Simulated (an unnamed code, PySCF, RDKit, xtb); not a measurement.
# CH2ClI: from the formula to a structure, part 2 of 2

Given the formula CH2ClI and nothing else, which arrangement of the atoms is the most stable in the gas at 298.15 K, and what are its properties?

xtb, the unnamed code and PySCF; isolated molecules. Earlier steps stand in the parts before.

### Step 13. Electronic excitations (TD-PBE0/def2-SVPD)

An in-house driver calls PySCF's response routines at TD-PBE0/def2-SVPD; it has no typed input.

The log of the run:

```text
coarse grid: 24472 points
cycle   1  E = -794.3945580319  dE = -2.895e+01  |g| = 3.299e+00  |ddm| = 9.756e+00
cycle   2  E = -785.0658626916  dE =  9.329e+00  |g| = 4.568e+00  |ddm| = 1.062e+01
cycle   3  E = -795.2583768319  dE = -1.019e+01  |g| = 1.806e+00  |ddm| = 7.992e+00
cycle   4  E = -796.6739439856  dE = -1.416e+00  |g| = 7.812e-01  |ddm| = 3.656e+00
cycle   5  E = -796.7836669326  dE = -1.097e-01  |g| = 4.350e-01  |ddm| = 1.369e+00
cycle   6  E = -796.8344886884  dE = -5.082e-02  |g| = 2.230e-01  |ddm| = 7.153e-01
cycle   7  E = -796.8478716419  dE = -1.338e-02  |g| = 5.408e-02  |ddm| = 3.145e-01
cycle   8  E = -796.8487583186  dE = -8.867e-04  |g| = 1.274e-02  |ddm| = 1.024e-01
cycle   9  E = -796.8488090526  dE = -5.073e-05  |g| = 2.179e-03  |ddm| = 2.178e-02
cycle  10  E = -796.8488105915  dE = -1.539e-06  |g| = 4.686e-04  |ddm| = 3.690e-03
final grid: 47744 points
cycle  11  E = -796.8487968428  dE = -3.897e-08  |g| = 3.777e-04  |ddm| = 1.876e-03
cycle  12  E = -796.8487968529  dE = -1.007e-08  |g| = 3.403e-04  |ddm| = 1.090e-03
cycle  13  E = -796.8487968933  dE = -4.047e-08  |g| = 3.361e-05  |ddm| = 5.432e-04
cycle  14  E = -796.8487968936  dE = -3.038e-10  |g| = 3.243e-06  |ddm| = 5.342e-05
converged SCF energy = -796.8487968936

Static polarisability (au): isotropic 64.116, principal 51.874 55.906 84.567

Singlet excitations
state   eV       nm        f      main configurations
  1   4.4624    277.8   0.00000   H->L 0.99
  2   4.5578    272.0   0.00326   H-1->L 0.99
  3   6.0239    205.8   0.00005   H-3->L 0.99
  4   6.1441    201.8   0.11896   H-2->L 0.91
  5   6.6722    185.8   0.01556   H->L+1 0.98
  6   6.7829    182.8   0.04148   H-1->L+1 0.91
  7   7.0843    175.0   0.08093   H->L+2 0.97
  8   7.1577    173.2   0.11834   H-1->L+2 0.91

Triplet excitations (Tamm-Dancoff, eV): 3.8365 3.8856 5.0686
```

Hardware: 1 thread of Intel Xeon Platinum 8259CL at 2.50GHz (Skylake/Cascade Lake), shared host.

The roots found:

```csv
excited state,energy (eV),strength
1,4.462,0.0000
2,4.558,0.0033
3,6.024,0.0001
4,6.144,0.1190
5,6.672,0.0156
6,6.783,0.0415
7,7.084,0.0809
8,7.158,0.1183
```

### Step 14. The cation at the same geometry (PBE0/def2-TZVPD)

File input.yaml:

```yaml
crystal:
  periodic: [false, false, false]
  atoms:
    - symbol: C
      position_ang: [0.487457, -2.979929, 1.227813]
    - symbol: Cl
      position_ang: [-1.222445, -2.520962, 1.266707]
    - symbol: I
      position_ang: [0.889071, -4.878843, 0.233436]
    - symbol: H
      position_ang: [1.053987, -2.224002, 0.675802]
    - symbol: H
      position_ang: [0.857159, -3.090803, 2.251594]
basis:
  gaussian:
    orbitals: def2-TZVPD
total_charge: 1
magnetization:
  spin_polarized: true
  initial_magnetization: 1
hamiltonian:
  xc: {name: PBE0}
```

The run is started by

```sh
$ dft run input.yaml --threads 1 --pin off --max-ram 2610MiB --events-out events.jsonl --progress --plain --runs-dir runs
```

The log of the run:

```text
Warning: RAYON_NUM_THREADS=1 ignored (pool sized by the plan → 1); use --threads N
[... 2 set-up lines as earlier in the session ...]
  parameter a = 0.25
  parameter kappa = 0.804
  parameter beta = 0.06672455060314922
  exchange = (1 - a)*pbe_x(kappa = kappa, mu = beta*pi^2/3) + a*exact_x
  correlation = pbe_c(beta = beta)
1043 factors; their error is unknown
mean field evaluation 1: about -21669.2075 eV, gradient 4.3e1 eV
mean field evaluation 2: about -21648.2314 eV, gradient 7.1e1 eV
mean field evaluation 4: about -21678.4430 eV, gradient 7.5e0 eV
mean field evaluation 8: about -21678.7656 eV, gradient 1.8e-1 eV
mean field evaluation 16: about -21679.0217 eV, gradient 3.0e-3 eV
mean field evaluation 32: about -21679.0120 eV, gradient 2.1e-1 eV
mean field -21679.02168540 eV, -796.6893523699 hartree, gradient 7.3e-6 eV, S^2 0.754484; 4 other end points of the search recorded, 0 dependent functions left out
reference -21679.02171885 eV, -796.6893535992 hartree; 25, 24 occupied and 135, 136 virtual orbitals, 1043 factors
Total energy: -21679.02171885 eV, -796.6893535992 hartree
```

Wall time 42 s (1 thread of Intel Xeon Platinum 8259CL at 2.50GHz (Skylake/Cascade Lake), shared host); peak memory 0.6 GiB.

Difference from the parent: 9.90 eV.

### Step 15. The anion at the same geometry (PBE0/def2-TZVPD)

File input.yaml:

```yaml
crystal:
  periodic: [false, false, false]
  atoms:
    - {symbol: C, position_ang: [0.487457, -2.979929, 1.227813]}
    - {symbol: Cl, position_ang: [-1.222445, -2.520962, 1.266707]}
    - {symbol: I, position_ang: [0.889071, -4.878843, 0.233436]}
    - {symbol: H, position_ang: [1.053987, -2.224002, 0.675802]}
    - {symbol: H, position_ang: [0.857159, -3.090803, 2.251594]}
basis:
  gaussian: {orbitals: def2-TZVPD}
hamiltonian: {xc: {name: PBE0}}
magnetization: {spin_polarized: true, initial_magnetization: 1}
total_charge: -1
scf: {lower_state_search: off}
```

The run is started by

```sh
$ dft run input.yaml --threads 1 --pin off --max-ram 2610MiB --events-out events.jsonl --progress --plain --runs-dir runs
```

The log of the run, shortened:

```text
Warning: RAYON_NUM_THREADS=1 ignored (pool sized by the plan → 1); use --threads N
[... 2 set-up lines as earlier in the session ...]
[...]
1043 factors; their error is unknown
[...]
mean field -21689.01336746 eV, -797.0565399130 hartree, gradient 9.0e-6 eV, S^2 0.753486; 0 other end points of the search recorded, 0 dependent functions left out
reference -21689.01340298 eV, -797.0565412182 hartree; 26, 25 occupied and 134, 135 virtual orbitals, 1043 factors
Total energy: -21689.01340298 eV, -797.0565412182 hartree
Checks for a lower state left out: stability, starts, cluster_reference, orbital_swaps, neighbouring_geometries, increment
```

Wall time 12 s (1 thread of Intel Xeon Platinum 8259CL at 2.50GHz (Skylake/Cascade Lake), shared host).

Parent less the species with the added electron: 0.09 eV.

### Step 16. The triplet at the same geometry (PBE0/def2-TZVPD)

Changes to input.yaml since step 15:

```diff
@@ -9,6 +9,8 @@
 basis:
-  gaussian: {orbitals: def2-TZVPD}
-hamiltonian: {xc: {name: PBE0}}
-magnetization: {spin_polarized: true, initial_magnetization: 1}
-total_charge: -1
-scf: {lower_state_search: off}
+  gaussian:
+    orbitals: def2-TZVPD
+magnetization:
+  spin_polarized: true
+  initial_magnetization: 2
+hamiltonian:
+  xc: {name: PBE0}
```

The run is started by

```sh
$ dft run input.yaml --threads 1 --pin off --max-ram 2610MiB --events-out events.jsonl --progress --plain --runs-dir runs
```

The log of the run, shortened:

```text
Warning: RAYON_NUM_THREADS=1 ignored (pool sized by the plan → 1); use --threads N
[... 7 set-up lines as earlier in the session ...]
1043 factors; their error is unknown
mean field evaluation 1: about -21680.3596 eV, gradient 3.0e1 eV
mean field evaluation 2: about -21665.1882 eV, gradient 5.4e1 eV
mean field evaluation 4: about -21684.6007 eV, gradient 4.5e0 eV
mean field evaluation 8: about -21684.7055 eV, gradient 1.7e-1 eV
mean field evaluation 16: about -21684.9654 eV, gradient 3.5e-3 eV
mean field evaluation 32: about -21684.9819 eV, gradient 1.4e-1 eV
mean field evaluation 64: about -21684.9912 eV, gradient 5.7e-6 eV
mean field -21684.99120380 eV, -796.9087281245 hartree, gradient 5.7e-6 eV, S^2 2.006310; 3 other end points of the search recorded, 0 dependent functions left out
reference -21684.99126103 eV, -796.9087302279 hartree; 26, 24 occupied and 134, 136 virtual orbitals, 1043 factors
Total energy: -21684.99126103 eV, -796.9087302279 hartree
```

It took 93 s on 1 thread of Intel Xeon Platinum 8259CL at 2.50GHz (Skylake/Cascade Lake), shared host; peak memory 0.63 GiB.

It lies 3.93 eV above the singlet.

### Step 17. Stability of the closed-shell solution (PBE0/def2-SVP)

File input.py:

```python
from pyscf import gto, dft

mol = gto.Mole()
mol.atom = [
    ('C', (0.487457, -2.979929, 1.227813)),
    ('Cl', (-1.222445, -2.520962, 1.266707)),
    ('I', (0.889071, -4.878843, 0.233436)),
    ('H', (1.053987, -2.224002, 0.675802)),
    ('H', (0.857159, -3.090803, 2.251594)),
]
mol.verbose = 3
mol.spin = 0
mol.ecp = {'I': 'def2-svp'}
mol.max_memory = 1860
mol.basis = 'def2-svp'
mol.build()

mf = dft.RKS(mol)
mf.xc = 'pbe0'
mf = mf.density_fit(auxbasis='def2-universal-jkfit')
mf.max_cycle = 100
mf.grids.level = 3
mf.kernel()
if not mf.converged:
    mf = mf.newton().run(mf.mo_coeff, mf.mo_occ)

e_final = mf.e_tot
print(f'total energy: {e_final:.8f} hartree')
mo_i, mo_e, stable_i, stable_e = mf.stability(internal=True, external=True, return_status=True)
print('stable: internal', stable_i, 'external', stable_e)
```

The run is started by

```sh
$ OMP_NUM_THREADS=1 python input.py
```

The log of the run:

```text
converged SCF energy = -796.836024024547
total energy: -796.83602402 hartree
<class 'pyscf.df.df_jk.DFRKS'> wavefunction is stable in the internal stability analysis
<class 'pyscf.df.df_jk.DFRKS'> wavefunction is stable in the real -> complex stability analysis
<class 'pyscf.df.df_jk.DFRKS'> wavefunction is stable in the RHF/RKS -> UHF/UKS stability analysis
stable: internal True external True
```

Hardware: 1 thread of Intel Xeon Platinum 8259CL at 2.50GHz (Skylake/Cascade Lake), shared host.

### Step 18. Results

This closing draws on all 2 parts.

| quantity | value |
| --- | --- |
| lowest structure found | ClCI, singlet, Cs |
| funnel | 7 starts, 6 minima at GFN2-xTB, 8 screening runs, 3 relaxed, 1 ranked |
| harmonic wavenumbers, lowest and highest (B3LYP-D3(BJ)/def2-SVP) | 191 and 3221 cm⁻¹ |
| rotational constants, same geometry | 0.9248, 0.05142, 0.04918 cm⁻¹ |
| dipole moment (PBE0/def2-TZVPD) | 1.42 D |
| HOMO energy (PBE0/def2-TZVPD) | -7.67 eV |
| LUMO energy (PBE0/def2-TZVPD) | -1.74 eV |
| HOMO–LUMO gap (PBE0/def2-TZVPD) | 5.93 eV |
| lowest excitation (TD-PBE0/def2-SVPD) | 4.46 eV (f = 0.000) |
| strongest of the states computed, same level | 6.14 eV (f = 0.119) |
| lowest triplet excitation, same level, Tamm-Dancoff | 3.84 eV |
| vertical ionisation energy | 9.90 eV |
| vertical electron affinity | 0.09 eV |
| vertical triplet less singlet | +3.93 eV |

The lowest structure found is `ClCI`. Only this structure reached the final ranking, so no rival was compared at the last level. Spin-orbit coupling, which matters for elements this heavy, is left out. Measured adiabatic value: 9.7506 eV (quoted in “VUV Photofragmentation of Chloroiodomethane: The Iso-CH2I–Cl and Iso-CH2Cl–I Radical Cation Formation”, 2020, pmc:8010789); the calculated vertical ionisation energy, 9.90 eV, differs by +0.15 eV. Unless marked vertical, the measured value is likely adiabatic, which lies below the vertical one, so the like-for-like miss differs. Lowest found is not proven lowest: the search is finite, and each finalist counts with one conformer.
